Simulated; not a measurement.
# NaVCdO4: relaxation, part 2 of 2

This session takes NaVCdO4 and sets out to relax the crystal.

DFT PBE+U+D3(BJ), scalar-relativistic, plane waves, PAW. The steps go on from the part before.

### 4 The relaxation

input.yaml reads:

```yaml
crystal:
  lattice:
    - [3.0154965251, -4.6456537612, 0.0]
    - [3.0154965251, 4.6456537612, 0.0]
    - [0.0, 0.0, 6.8263998313]
  atoms:
    - { symbol: Na, position: [0.5, 0.5, 0.0] }
    - { symbol: Na, position: [0.5, 0.5, 0.5] }
    - { symbol: V, position: [0.1401408171, 0.8598591829, 0.25] }
    - { symbol: V, position: [0.8598591829, 0.1401408171, 0.75] }
    - { symbol: Cd, position: [0.8198388591, 0.1801611409, 0.25] }
    - { symbol: Cd, position: [0.1801611409, 0.8198388591, 0.75] }
    - { symbol: O, position: [0.8007845779, 0.7433235917, 0.25] }
    - { symbol: O, position: [0.1992154221, 0.2566764083, 0.75] }
    - { symbol: O, position: [0.7433235917, 0.8007845779, 0.75] }
    - { symbol: O, position: [0.2566764083, 0.1992154221, 0.25] }
    - { symbol: O, position: [0.7505808206, 0.2494191794, 0.544853654] }
    - { symbol: O, position: [0.2494191794, 0.7505808206, 0.044853654] }
    - { symbol: O, position: [0.2494191794, 0.7505808206, 0.455146346] }
    - { symbol: O, position: [0.7505808206, 0.2494191794, 0.955146346] }
basis:
  ecutwfc: 420
kpoints:
  mp_grid: { grid: [4, 4, 4] }
hamiltonian:
  xc: pbe
  dispersion: d3bj
  hubbard: { sites: [{ species: V, l: d, u_eff: 3.25 }] }
scf:
  occupations: { method: gaussian, width: 0.02 }
output:
  forces: true
  stress: true
  eigenvalues: true
relax:
  adjacent_minimum: "off"
  f_tol: 0.02
  max_steps: 70
  cell: { stress_tol: 0.1 }
```

On the command line:

```sh
dft run input.yaml --threads 2 --pin off --max-ram 5120MiB --backend cpu --events-out ev --progress --plain --runs-dir out
```

The log of the run:

```text
Warning: RAYON_NUM_THREADS=2 ignored (pool sized by the plan → 2); use --threads N
Na: projections on atomic orbitals take those of the free atom [He] 2s2 2p6 3s1, of charge +0.00 (hamiltonian.pseudopotentials.projection_atoms); the dataset's partial waves leave at most 1.8e-8 of an orbital's norm unspanned inside its sphere
V: projections on atomic orbitals take those of the free atom [Ne] 3s2 3p6 3d3 4s2, of charge +0.00 (hamiltonian.pseudopotentials.projection_atoms); the dataset's partial waves leave at most 5.8e-7 of an orbital's norm unspanned inside its sphere
Cd: projections on atomic orbitals take those of the free atom [Ar 3d10] 4s2 4p6 4d10 5s2, of charge +0.00 (hamiltonian.pseudopotentials.projection_atoms); the dataset's partial waves leave at most 1.3e-5 of an orbital's norm unspanned inside its sphere
O: projections on atomic orbitals take those of the free atom [He] 2s2 2p4, of charge +0.00 (hamiltonian.pseudopotentials.projection_atoms); the dataset's partial waves leave at most 1.9e-8 of an orbital's norm unspanned inside its sphere
[... 11 set-up lines as earlier in the session ...]
Crystal: 14 atoms, lattice volume = 191.261 Å³
Basis set: ecut = 420 eV, 3743 PW (Γ), exchange–correlation on 80×80×96 points (8 copies of the dense FFT grid, shifted against one another)
Bands: 80, of which v1, the nominal top of the filled ones, is band 66 counted from 1 (65 counted from 0)
[... 1 set-up line as earlier in the session ...]
Space group: Cmcm (ITA 63), of the structure as read, at distance tolerance 5.8e-5 Å
k-points: 21 of 64
[... 9 set-up lines as earlier in the session ...]
Initial density: superposition of atomic densities (chi_scale 0.1, normalization cell, long waves of neutral atoms under a Hubbard term (reshape's long-wave potential 0.01 eV rms, cloud 2.32 Å wide))
[... 2 set-up lines as earlier in the session ...]
SCF iter   1: F=—  HF=-29852.627416 eV  |F-HF|=—  |Δ(HF+E_count)|=         —  Δρ=8.31e-2  dr2=1.03e1  ethr=3.10e-3  ⟨swp⟩=6.0  Hψ=5277  notcnv=0  defer=34
preconditioner: auto → Resta (q_TF=auto, 2.565 Å⁻¹)  ε∞=4.7  [insulator: Δε(μ)=2.656 eV  Ē_g=13.650 eV  σ=0.020 eV  W_gap=1.00  n_scr=56 (ndim 8)  ℏωp=26.3 eV  f_vac=0.000  D(μ)=0.00/eV (n_scr^D=0)  ε∞_Penn≈4.7]
SCF iter   2: F=—  HF=-29849.475240 eV  |F-HF|=—  |Δ(HF+E_count)|=    3.15e0  Δρ=3.52e-2  dr2=2.13e0  ethr=3.10e-3  ⟨swp⟩=2.0  Hψ=3422  notcnv=0  defer=191
SCF iter   3: F=—  HF=-29849.320006 eV  |F-HF|=—  |Δ(HF+E_count)|=   1.55e-1  Δρ=2.95e-2  dr2=2.04e0  ethr=1.61e-3  ⟨swp⟩=3.0  Hψ=2649  notcnv=0  defer=191
SCF iter   4: F=—  HF=-29849.076970 eV  |F-HF|=—  |Δ(HF+E_count)|=   2.43e-1  Δρ=1.14e-2  dr2=2.52e-1  ethr=1.54e-3  ⟨swp⟩=2.0  Hψ=2036  notcnv=0  defer=191
SCF iter   5: F=—  HF=-29849.065731 eV  |F-HF|=—  |Δ(HF+E_count)|=   1.12e-2  Δρ=5.11e-3  dr2=5.57e-2  ethr=1.91e-4  ⟨swp⟩=2.1  Hψ=2097  notcnv=0  defer=191
SCF iter   6: F=—  HF=-29849.061374 eV  |F-HF|=—  |Δ(HF+E_count)|=   4.36e-3  Δρ=1.81e-3  dr2=7.74e-3  ethr=4.22e-5  ⟨swp⟩=2.1  Hψ=2384  notcnv=0  defer=191
SCF iter   7: F=—  HF=-29849.064053 eV  |F-HF|=—  |Δ(HF+E_count)|=   2.68e-3  Δρ=5.70e-4  dr2=5.66e-4  ethr=5.86e-6  ⟨swp⟩=2.0  Hψ=2118  notcnv=0  defer=191
SCF iter   8: F=—  HF=-29849.064412 eV  |F-HF|=—  |Δ(HF+E_count)|=   3.59e-4  Δρ=1.52e-4  dr2=3.85e-5  ethr=4.28e-7  ⟨swp⟩=2.4  Hψ=2382  notcnv=0  defer=190
SCF iter   9: F=—  HF=-29849.064643 eV  |F-HF|=—  |Δ(HF+E_count)|=   2.31e-4  Δρ=4.80e-5  dr2=4.65e-6  ethr=2.92e-8  ⟨swp⟩=2.1  Hψ=2585  notcnv=0  defer=190
SCF iter  10: F=—  HF=-29849.064646 eV  |F-HF|=—  |Δ(HF+E_count)|=   2.48e-6  Δρ=2.07e-5  dr2=9.77e-7  ethr=3.52e-9  ⟨swp⟩=2.0  Hψ=2309  notcnv=0  defer=190
SCF iter  11: F=-29849.064646 eV  HF=-29849.064646 eV  |F-HF|=2.12e-8  |Δ(HF+E_count)|=   1.71e-7  Δρ=6.39e-6  dr2=6.45e-8  ethr=7.58e-11  ⟨swp⟩=9.2  Hψ=8438  notcnv=0
SCF 1 converged in 11 iterations: F = -29849.064646 eV  dr2 = 6.45e-8
relax step   1: F+E_penalty+E_count = -29849.06464580 eV  Δ(F+E_penalty+E_count) = +0.000e0 eV  max|allowed force component| = 4.958e-2 eV/Å  Δτ_max = 0.0000 Å  P = +0.301 GPa  Ω = 191.261 Å³  (11 SCF iters, dr2 threshold 1.00e-7 eV, accepted)
Crystal: 14 atoms, lattice volume = 192.357 Å³
Basis set: ecut = 420 eV, 3767 PW (Γ), exchange–correlation on 80×80×96 points (8 copies of the dense FFT grid, shifted against one another)
Initial density: handed on by an earlier stage of this run
Initial wavefunctions: those handed on with the density
iter 1 solved again at ethr=1.22e-6 eV; its pass at ethr=3.10e-3 eV (dr2=1.61e-3 eV) is discarded
SCF iter   1: F=—  HF=-29849.064730 eV  |F-HF|=—  |Δ(HF+E_count)|=         —  Δρ=9.23e-4  dr2=1.40e-3  ethr=1.22e-6  ⟨swp⟩=2.3  Hψ=6750  notcnv=0
preconditioner: auto → Resta (q_TF=auto, 2.562 Å⁻¹)  ε∞=5.4  [insulator: Δε(μ)=2.789 eV  Ē_g=12.551 eV  σ=0.020 eV  W_gap=1.00  n_scr=56 (ndim 8)  ℏωp=26.2 eV  f_vac=0.083  D(μ)=0.00/eV (n_scr^D=0)  ε∞_Penn≈5.4]
SCF iter   2: F=—  HF=-29849.064510 eV  |F-HF|=—  |Δ(HF+E_count)|=   2.21e-4  Δρ=6.02e-4  dr2=5.96e-4  ethr=1.06e-6  ⟨swp⟩=2.0  Hψ=2198  notcnv=0
SCF iter   3: F=—  HF=-29849.064674 eV  |F-HF|=—  |Δ(HF+E_count)|=   1.65e-4  Δρ=3.75e-4  dr2=2.81e-4  ethr=4.51e-7  ⟨swp⟩=2.0  Hψ=3033  notcnv=0
SCF iter   4: F=—  HF=-29849.064645 eV  |F-HF|=—  |Δ(HF+E_count)|=   2.88e-5  Δρ=8.82e-5  dr2=1.24e-5  ethr=2.13e-7  ⟨swp⟩=2.0  Hψ=1916  notcnv=0
SCF iter   5: F=—  HF=-29849.064650 eV  |F-HF|=—  |Δ(HF+E_count)|=   4.10e-6  Δρ=7.01e-5  dr2=8.96e-6  ethr=9.36e-9  ⟨swp⟩=2.0  Hψ=2438  notcnv=0
SCF iter   6: F=-29849.064648 eV  HF=-29849.064648 eV  |F-HF|=3.49e-8  |Δ(HF+E_count)|=   1.42e-6  Δρ=1.58e-5  dr2=5.63e-7  ethr=4.52e-10  ⟨swp⟩=3.0  Hψ=6137  notcnv=0
SCF 2 converged in 6 iterations: F = -29849.064648 eV  dr2 = 5.63e-7
relax step   2: F+E_penalty+E_count = -29849.06464807 eV  Δ(F+E_penalty+E_count) = -2.272e-6 eV  max|allowed force component| = 1.792e-2 eV/Å  Δτ_max = 0.0053 Å  P = +0.070 GPa  Ω = 192.357 Å³  energy of the carried Pulay correction = -3.479e-3 eV  (6 SCF iters, dr2 threshold 5.97e-7 eV, accepted)
Crystal: 14 atoms, lattice volume = 192.783 Å³
Basis set: ecut = 420 eV, 3775 PW (Γ), exchange–correlation on 80×80×96 points (8 copies of the dense FFT grid, shifted against one another)
iter 1 solved again at ethr=7.30e-7 eV; its pass at ethr=3.10e-3 eV (dr2=9.64e-4 eV) is discarded
SCF iter   1: F=—  HF=-29849.063993 eV  |F-HF|=—  |Δ(HF+E_count)|=         —  Δρ=8.33e-4  dr2=1.03e-3  ethr=7.30e-7  ⟨swp⟩=2.6  Hψ=6816  notcnv=0
preconditioner: auto → Resta (q_TF=auto, 2.561 Å⁻¹)  ε∞=5.4  [insulator: Δε(μ)=2.791 eV  Ē_g=12.553 eV  σ=0.020 eV  W_gap=1.00  n_scr=56 (ndim 8)  ℏωp=26.2 eV  f_vac=0.083  D(μ)=0.00/eV (n_scr^D=0)  ε∞_Penn≈5.4]
SCF iter   2: F=—  HF=-29849.063725 eV  |F-HF|=—  |Δ(HF+E_count)|=   2.68e-4  Δρ=4.33e-4  dr2=2.59e-4  ethr=7.30e-7  ⟨swp⟩=2.0  Hψ=1933  notcnv=0
SCF iter   3: F=—  HF=-29849.063702 eV  |F-HF|=—  |Δ(HF+E_count)|=   2.26e-5  Δρ=3.42e-4  dr2=2.35e-4  ethr=1.96e-7  ⟨swp⟩=2.0  Hψ=2736  notcnv=0
SCF iter   4: F=—  HF=-29849.063688 eV  |F-HF|=—  |Δ(HF+E_count)|=   1.35e-5  Δρ=7.38e-5  dr2=5.21e-6  ethr=1.78e-7  ⟨swp⟩=2.0  Hψ=2697  notcnv=0
SCF iter   5: F=—  HF=-29849.063892 eV  |F-HF|=—  |Δ(HF+E_count)|=   2.03e-4  Δρ=4.93e-5  dr2=4.43e-6  ethr=3.95e-9  ⟨swp⟩=2.0  Hψ=2552  notcnv=0
SCF iter   6: F=—  HF=-29849.063891 eV  |F-HF|=—  |Δ(HF+E_count)|=   7.35e-7  Δρ=8.53e-6  dr2=2.21e-7  ethr=3.35e-9  ⟨swp⟩=2.0  Hψ=2147  notcnv=0
SCF iter   7: F=-29849.063891 eV  HF=-29849.063891 eV  |F-HF|=3.42e-8  |Δ(HF+E_count)|=   7.60e-8  Δρ=4.98e-6  dr2=5.25e-8  ethr=7.84e-11  ⟨swp⟩=4.0  Hψ=4894  notcnv=0
SCF 3 converged in 7 iterations: F = -29849.063891 eV  dr2 = 5.25e-8
relax step   3: F+E_penalty+E_count = -29849.06389098 eV  Δ(F+E_penalty+E_count) = +7.571e-4 eV  max|allowed force component| = 1.821e-2 eV/Å  Δτ_max = 0.0067 Å  P = -0.003 GPa  Ω = 192.783 Å³  energy of the carried Pulay correction = -4.824e-3 eV  (7 SCF iters, dr2 threshold 1.03e-7 eV, accepted)
Initial wavefunctions: pseudopotential atomic-orbital guess (no wavefunctions were taken with the density)
iter 1 solved again at ethr=1.81e-7 eV; its pass at ethr=3.10e-3 eV (dr2=2.38e-4 eV) is discarded
SCF iter   1: F=—  HF=-29849.068579 eV  |F-HF|=—  |Δ(HF+E_count)|=         —  Δρ=1.44e-4  dr2=2.34e-6  ethr=1.81e-7  ⟨swp⟩=3.3  Hψ=9934  notcnv=0
preconditioner: auto → Resta (q_TF=auto, 2.561 Å⁻¹)  ε∞=5.4  [insulator: Δε(μ)=2.792 eV  Ē_g=12.556 eV  σ=0.020 eV  W_gap=1.00  n_scr=56 (ndim 8)  ℏωp=26.2 eV  f_vac=0.082  D(μ)=0.00/eV (n_scr^D=0)  ε∞_Penn≈5.4]
SCF iter   2: F=—  HF=-29849.069253 eV  |F-HF|=—  |Δ(HF+E_count)|=   6.74e-4  Δρ=7.24e-5  dr2=8.32e-7  ethr=1.78e-9  ⟨swp⟩=2.0  Hψ=2562  notcnv=0
SCF iter   3: F=—  HF=-29849.069387 eV  |F-HF|=—  |Δ(HF+E_count)|=   1.34e-4  Δρ=3.10e-5  dr2=7.03e-7  ethr=6.30e-10  ⟨swp⟩=2.0  Hψ=2182  notcnv=0
SCF iter   4: F=—  HF=-29849.069405 eV  |F-HF|=—  |Δ(HF+E_count)|=   1.77e-5  Δρ=7.52e-6  dr2=4.42e-8  ethr=5.32e-10  ⟨swp⟩=2.3  Hψ=2286  notcnv=0
SCF iter   5: F=—  HF=-29849.069406 eV  |F-HF|=—  |Δ(HF+E_count)|=   9.27e-7  Δρ=1.22e-6  dr2=2.09e-9  ethr=3.35e-11  ⟨swp⟩=2.1  Hψ=2088  notcnv=0
SCF iter   6: F=—  HF=-29849.069406 eV  |F-HF|=—  |Δ(HF+E_count)|=   1.32e-9  Δρ=6.62e-7  dr2=9.87e-10  ethr=1.00e-12  ⟨swp⟩=4.0  Hψ=4996  notcnv=0
SCF iter   7: F=-29849.069406 eV  HF=-29849.069406 eV  |F-HF|=4.37e-11  |Δ(HF+E_count)|=   2.77e-9  Δρ=2.09e-7  dr2=1.52e-10  ethr=1.00e-12  ⟨swp⟩=4.0  Hψ=4590  notcnv=0
SCF 4 converged in 7 iterations: F = -29849.069406 eV  dr2 = 1.52e-10
relax step   4: F+E_penalty+E_count = -29849.06940560 eV  Δ(F+E_penalty+E_count) = -5.515e-3 eV  max|allowed force component| = 1.794e-2 eV/Å  Δτ_max = 0.0000 Å  P = +0.044 GPa  Ω = 192.783 Å³  stress off target by 8.01e-2 GPa  SCF on the basis re-selected at this cell (its energy is not comparable with the rows above)  (7 SCF iters)
basis re-selected at this cell: Δ(F+E_penalty+E_count) = -5.515e-3 eV, ΔP = +0.047 GPa vs the last step (what re-selecting the basis moved, of the pressure what is left beyond the Pulay correction that the steps carried, after the strain that the cell walked since its last selection, with what the two solves' SCF thresholds leave and, on support functions, any second-order correction that the steps lacked; it is no measure of the basis error at this ecutwfc). This SCF's stress stands 8.01e-2 GPa from its target on what of the cell is left free (relax.cell.stress_tol is 1.00e-1 GPa) and its largest allowed force component is 1.79e-2 eV/Å (relax.f_tol is 2.00e-2 eV/Å): within both
SCF converged after 7 iterations
Free energy (F): -29849.069406 eV
Harris-Foulkes:  -29849.069406 eV  (|F-HF|=4.37e-11)
Internal energy: -29849.069406 eV  (E = F + TS)
E sigma→0 (E₀):  -29849.069406 eV
Fermi energy:    7.143822 eV
--- Per-component energies (eV) ---
  E_band       = -2008.896612
  E_kinetic    = 3321.649444
  E_local      = -15285.256895  (includes V_loc(G=0)·N_el)
  E_nonlocal   = 582.048961
  E_hartree    = 6413.674057
  E_xc         = -1281.307229
  E_vxc        = -1625.004569  (∫ρ·V_xc dr)
  E_hubbard    = 7.137312  (on-site DFT+U / exact-exchange correction)
  E_vhub       = 3.577279  (the Hubbard potential's part of the band-sum identity)
  E_paw        = -12177.906156  (= ΣΔE_a)
  E_vpaw       = -1833.279071  (= ΣTr[D̂ρ^β])
  E_aug_tail   = 0.020286  (compensation charges beyond the density's cutoff)
  E_ewald      = -11426.372676
  E_disp       = -2.756510  (pairwise vdW)
  E_smearing   = -0.000000  (= −TS)
  E_closure    = 0.000000  (closes the sum)
  Σ components = -29849.069406   (vs F -29849.069406, Δ=0.00e0)
--- Forces (eV/Å), atoms counted from 1 ---
  atom   1  Na     0.00000000     0.00000000    -0.00000000
  atom   2  Na     0.00000000     0.00000000    -0.00000000
  atom   3  V      0.00000000     0.01169289    -0.00000000
  atom   4  V     -0.00000000    -0.01169289     0.00000000
  atom   5  Cd    -0.00000000    -0.01794016     0.00000000
  atom   6  Cd     0.00000000     0.01794016    -0.00000000
  atom   7  O      0.00353878     0.00905777    -0.00000000
  atom   8  O     -0.00353878    -0.00905777     0.00000000
  atom   9  O      0.00353878    -0.00905777     0.00000000
  atom  10  O     -0.00353878     0.00905777    -0.00000000
  atom  11  O      0.00000000     0.00922104    -0.00416101
  atom  12  O     -0.00000000    -0.00922104    -0.00416101
  atom  13  O     -0.00000000    -0.00922104     0.00416101
  atom  14  O      0.00000000     0.00922104     0.00416101
  max |Σ_I F_I| component: 1.04e-17 eV/Å
--- Stress (GPa, compression-positive) ---
        0.043970       0.000000      -0.000000
        0.000000       0.080058      -0.000000
       -0.000000      -0.000000       0.008852
  P = ⅓ Tr σ = 0.0443 GPa (0.443 kbar)
--- Band table (eV; the first three rows and the last of 21) ---
  k-point 0: bands = ["-94.5730", "-94.5727", "-58.3786", "-58.3786", "-55.7183", "-55.7183", "-55.6686", "-55.6686", "-55.6036", "-55.6035", "-42.6241", "-42.6216", "-32.3786", "-32.3779", "-32.2643", "-32.2643", "-32.2592", "-32.2578", "-14.6205", "-14.5765", "-14.5755", "-14.5708", "-14.5436", "-14.5321", "-10.9664", "-10.5711", "-10.4004", "-10.1634", "-10.1609", "-10.1549", "-10.0330", "-10.0079", "-0.9316", "-0.7874", "-0.7758", "-0.7351", "-0.6865", "-0.6243", "-0.6229", "-0.5732", "-0.5550", "-0.5498", "1.9985", "2.2354", "2.3759", "2.7279", "2.7868", "3.1081", "3.1916", "3.2505", "3.2584", "3.3758", "3.4845", "3.4953", "3.5226", "3.6299", "3.9609", "4.3777", "4.4505", "4.5526", "4.7525", "4.7541", "5.3020", "5.3320", "5.3809", "5.4455", "8.5758", "8.7781", "9.6121", "9.6834", "9.8047", "10.6249", "10.6687", "10.7890", "10.8250", "11.1186", "11.1228", "11.5606", "14.0156", "14.3575"]
  k-point 1: bands = ["-94.5730", "-94.5728", "-58.3786", "-58.3786", "-55.7183", "-55.7183", "-55.6686", "-55.6686", "-55.6035", "-55.6035", "-42.6237", "-42.6219", "-32.3785", "-32.3780", "-32.2643", "-32.2643", "-32.2590", "-32.2580", "-14.6087", "-14.5739", "-14.5727", "-14.5717", "-14.5484", "-14.5441", "-10.9071", "-10.6089", "-10.4086", "-10.2271", "-10.1339", "-10.1333", "-10.0294", "-10.0116", "-0.9041", "-0.8033", "-0.7836", "-0.7508", "-0.6696", "-0.6288", "-0.6255", "-0.5913", "-0.5517", "-0.5501", "2.0426", "2.3118", "2.4554", "2.6430", "2.7683", "3.0142", "3.1253", "3.2645", "3.2826", "3.3710", "3.4142", "3.4279", "3.5933", "3.6611", "3.7893", "4.4611", "4.5489", "4.5845", "4.7448", "4.8406", "5.2799", "5.3426", "5.3734", "5.4575", "8.7567", "8.8982", "9.5572", "9.6786", "9.7675", "10.1060", "10.7297", "10.9011", "10.9107", "11.0726", "11.1078", "11.5278", "14.1832", "14.2944"]
  k-point 2: bands = ["-94.5729", "-94.5729", "-58.3786", "-58.3786", "-55.7183", "-55.7183", "-55.6686", "-55.6686", "-55.6035", "-55.6035", "-42.6228", "-42.6228", "-32.3782", "-32.3782", "-32.2643", "-32.2643", "-32.2586", "-32.2586", "-14.5831", "-14.5831", "-14.5669", "-14.5669", "-14.5601", "-14.5601", "-10.7583", "-10.7583", "-10.3312", "-10.3312", "-10.1209", "-10.1209", "-10.0205", "-10.0205", "-0.8486", "-0.8486", "-0.7789", "-0.7789", "-0.6299", "-0.6299", "-0.6297", "-0.6297", "-0.5505", "-0.5505", "2.2285", "2.2285", "2.5128", "2.5128", "2.9138", "2.9138", "3.1438", "3.1438", "3.3121", "3.3121", "3.4244", "3.4244", "3.5140", "3.5140", "4.1641", "4.1641", "4.5788", "4.5788", "4.9028", "4.9028", "5.2941", "5.2941", "5.4335", "5.4335", "9.0836", "9.0836", "9.5173", "9.5173", "9.7030", "9.7030", "10.8410", "10.8410", "11.0342", "11.0342", "11.2423", "11.2423", "14.5489", "14.5489"]
  k-point 20: bands = ["-94.5729", "-94.5729", "-58.3786", "-58.3786", "-55.7183", "-55.7183", "-55.6687", "-55.6687", "-55.6035", "-55.6035", "-42.6227", "-42.6227", "-32.3783", "-32.3783", "-32.2643", "-32.2643", "-32.2585", "-32.2585", "-14.5850", "-14.5850", "-14.5674", "-14.5674", "-14.5602", "-14.5602", "-10.6329", "-10.6329", "-10.3695", "-10.3695", "-10.1881", "-10.1881", "-10.0127", "-10.0127", "-0.9124", "-0.9124", "-0.8179", "-0.8179", "-0.7350", "-0.7350", "-0.6836", "-0.6836", "-0.6152", "-0.6152", "1.5397", "1.5397", "2.6297", "2.6297", "2.7313", "2.7313", "3.1942", "3.1942", "3.3789", "3.3789", "3.7689", "3.7689", "3.8321", "3.8321", "4.3039", "4.3039", "4.7396", "4.7396", "5.2651", "5.2651", "5.3332", "5.3332", "5.5510", "5.5510", "9.3551", "9.3551", "9.5579", "9.5579", "10.1850", "10.1850", "10.7360", "10.7360", "11.0166", "11.0166", "11.6767", "11.6767", "13.1528", "13.1528"]
Occupation matrices written to <dir>
--- Relaxed structure (3 steps of the walk, 3 accepted, 1 SCFs on fresh bases) ---
  F+E_penalty+E_count = -29849.06940560 eV   max|allowed force component| = 1.794e-2 eV/Å   (the final SCF, on the basis selected at the relaxed cell)
  cell:  # Å, volume = 192.7826 Å³
    - [3.033120829761849, -4.669097051218075, -1.0257060721659e-33]
    - [3.033120829761849, 4.669097051218075, -6.374798460410231e-34]
    - [-2.4530037314951125e-33, 2.852329920343154e-34, 6.806365978154855]
  atoms:
    - { symbol: Na, position: [0.49999999999999994, 0.49999999999999994, 4.537853875204032e-21] }
    - { symbol: Na, position: [0.49999999999999994, 0.49999999999999994, 0.5] }
    - { symbol: V, position: [0.14002763799689, 0.8599723620031098, 0.25] }
    - { symbol: V, position: [0.8599723620031098, 0.14002763799689, 0.7499999999999999] }
    - { symbol: Cd, position: [0.8211241246662325, 0.17887587533376736, 0.25] }
    - { symbol: Cd, position: [0.17887587533376736, 0.8211241246662325, 0.7499999999999999] }
    - { symbol: O, position: [0.8025031829999348, 0.7439961152932993, 0.25] }
    - { symbol: O, position: [0.19749681700006522, 0.2560038847067006, 0.7499999999999999] }
    - { symbol: O, position: [0.7439961152932993, 0.8025031829999348, 0.7499999999999999] }
    - { symbol: O, position: [0.2560038847067006, 0.19749681700006522, 0.25] }
    - { symbol: O, position: [0.7505053213965595, 0.24949467860344043, 0.5450469944997058] }
    - { symbol: O, position: [0.24949467860344043, 0.7505053213965595, 0.04504699449970588] }
    - { symbol: O, position: [0.24949467860344043, 0.7505053213965595, 0.45495300550029405] }
    - { symbol: O, position: [0.7505053213965595, 0.24949467860344043, 0.9549530055002943] }
```

It took 44 s on 2 threads of Arm Neoverse V2, shared host; peak memory 0.83 GiB.

Relaxation path:

| step | energy from step 1 (eV/cell) | largest force component (eV/Å) | pressure (GPa) | volume (Å³) |
| --- | --- | --- | --- | --- |
| 1 | 0.0000 | 0.0496 | 0.30 | 191.26 |
| 2 | 0.0000 | 0.0179 | 0.07 | 192.36 |
| 3 | 0.0008 | 0.0182 | 0.00 | 192.78 |
| 4 | -0.0048 | 0.0179 | 0.04 | 192.78 |

Step 1 is the start. Step 4 repeats the geometry before it on a plane-wave basis chosen anew for that cell, so its energy need not be comparable with the rows above.

Lengths and angles in the start's conventional setting:

|  | before | after | change |
| --- | --- | --- | --- |
| a (Å) | 6.031 | 6.066 | +0.6 % |
| b (Å) | 9.291 | 9.338 | +0.5 % |
| c (Å) | 6.826 | 6.806 | -0.3 % |
| volume (Å³/atom) | 13.66 | 13.77 | +0.8 % |
| shortest distance (Å) | 1.721 | 1.721 | 0.0 % |
| space group (0.01 Å) | Cmcm | Cmcm | same |

The run keeps the 8 symmetry operations of the start, so it could not have lowered the symmetry.

### 5 Results

This closing draws on all 2 parts. Changes of volume or cell count from the first structure of part 1.

| quantity | value |
| --- | --- |
| relaxed cell (conventional) | a = 6.066 Å, b = 9.338 Å, c = 6.806 Å, α = 90.00°, β = 90.00°, γ = 90.00° |
| space group (0.01 Å) | Cmcm (No. 63) |
| volume | 13.77 Å³/atom |

What this shows: The relaxed volume is 4.4 % larger than at the start. The shape changed too: the edges of the input's cell moved by +3.1, +3.1, -2.6 %.
